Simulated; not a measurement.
Debugging a convergence test of the plane-wave cutoff of HfMoC2, space group P4/mmm (the DFT code, driven from Python).

`ecut_hfmoc2.py`:
```python
"""Cutoff test for HfMoC2."""

import dft as az
import matplotlib.pyplot as plt

params = {
    "kmesh": (7, 7, 5),
    "filling": "Fermi-Dirac",
    "smearing_width": 0.15,
}


def main() -> None:
    hfmoc2 = (
        az.Lattice.from_parameters(3.191423, 3.191423, 4.485164, alpha=90, beta=90, gamma=90)
        .space_group(123, hermann_mauguin="P4/mmm")
        .atom("Hf", (0.0, 0.0, 0.0))
        .atom("Mo", (0.5, 0.5, 0.5))
        .atom("si2", (0.0, 0.0, 0.5))
        .atom("C", (0.5, 0.5, 0.0))
    )

    base = hfmoc2.calculation()
    base = base.kpoints(*params["kmesh"])
    base = base.occupations(params["filling"], width=params["smearing_width"])
    base = base.functional(az.Functional.R2SCAN)
    base = base.stress()

    rows = []
    for value in [250, 350, 450, 550, 650]:
        report = base.basis(value).run(threads=1).report
        rows.append((value, report["free_energy_ev"] / len(report["lattice"]["sites"]), report["n_iterations"], sum(report["stress_gpa"][i][i] for i in range(3)) / 3, report["n_pw"]))

    print(" cutoff (eV)   F/atom (eV)    iterations       P (GPa)   plane waves")
    for row in rows:
        print(f"{str(row[0]):>12s}  {row[1]:12.5f}  {row[2]:12d}  {row[3]:12.3f}  {row[4]:12d}")

    # the last row is the reference
    for row in rows[:-1]:
        shift = 1000 * (row[1] - rows[-1][1])
        print(f"{row[0]}: {shift:+.2f} meV/atom" + ("  (within 1 meV)" if abs(shift) < 1 else ""))
    plt.figure(figsize=(4.5, 3))
    plt.plot([str(row[0]) for row in rows], [1000 * (row[1] - rows[-1][1]) for row in rows], "o-")
    plt.xlabel("cutoff (eV)")
    plt.ylabel("F - F(last) (meV/atom)")
    plt.tight_layout()
    plt.savefig("ecut.png", dpi=100)


if __name__ == "__main__":
    main()
```

Output of `python ecut_hfmoc2.py`:
```text
Traceback (most recent call last):
  File "ecut_hfmoc2.py", line 51, in <module>
    main()
    ~~~~^^
  File "ecut_hfmoc2.py", line 19, in main
    .atom("si2", (0.0, 0.0, 0.5))
     ~~~~^^^^^^^^^^^^^^^^^^^^^^^^
  ...
dft.errors.InputError: .atom('si2'): `si2` is not an element symbol (H … Og, case-exact)
```
(Library frames cut from the traceback.)

Why does it end like this?

The fault: the element symbol isn't valid. The correction:

```diff
--- before
+++ after
@@ -18,3 +18,3 @@
         .atom("Mo", (0.5, 0.5, 0.5))
-        .atom("si2", (0.0, 0.0, 0.5))
+        .atom("C", (0.0, 0.0, 0.5))
         .atom("C", (0.5, 0.5, 0.0))
```

The mended script runs so:

```console
$ python ecut_hfmoc2.py
DeckWarning: basis.ecutwfc = 250 eV is below the records' recommended 500 eV, and the density's cutoff is lower with it unless basis.ecutrho_ratio is high enough to keep the records' density cutoff: compare with a run at a higher cutoff
DeckWarning: basis.ecutwfc = 350 eV is below the records' recommended 500 eV, and the density's cutoff is lower with it unless basis.ecutrho_ratio is high enough to keep the records' density cutoff: compare with a run at a higher cutoff
DeckWarning: basis.ecutwfc = 450 eV is below the records' recommended 500 eV, and the density's cutoff is lower with it unless basis.ecutrho_ratio is high enough to keep the records' density cutoff: compare with a run at a higher cutoff
 cutoff (eV)   F/atom (eV)    iterations       P (GPa)   plane waves
         250   -5300.80662             9        -4.039           387
         350   -5301.43173             8        -2.668           673
         450   -5301.44946             8        -2.697           999
         550   -5301.45065             8        -2.709          1321
         650   -5301.45159             8        -2.722          1715
250: +644.97 meV/atom
350: +19.86 meV/atom
450: +2.13 meV/atom
550: +0.94 meV/atom  (within 1 meV)
```
(Warnings from the package without file and line.)

Reading the output:
- Spin is left out of this run.
- The mesh is modest for a metal, so energies can be off by several to tens of meV an atom and pressures by half a GPa or more; differences at equal mesh fare better.
- The smearing is wide enough that free energy and stress hold a thermal part of the electrons.
- Pressure is positive in compression.
- Spin-orbit coupling, which matters for elements this heavy, is left out.
- This cell is a computed structure, which may not be the phase found in nature.
- Shifts are counted from the last row, which is itself no proven limit.
- Timing: 39 s on 1 thread of Arm Neoverse V1, with other jobs on the host, peak memory 0.63 GiB.
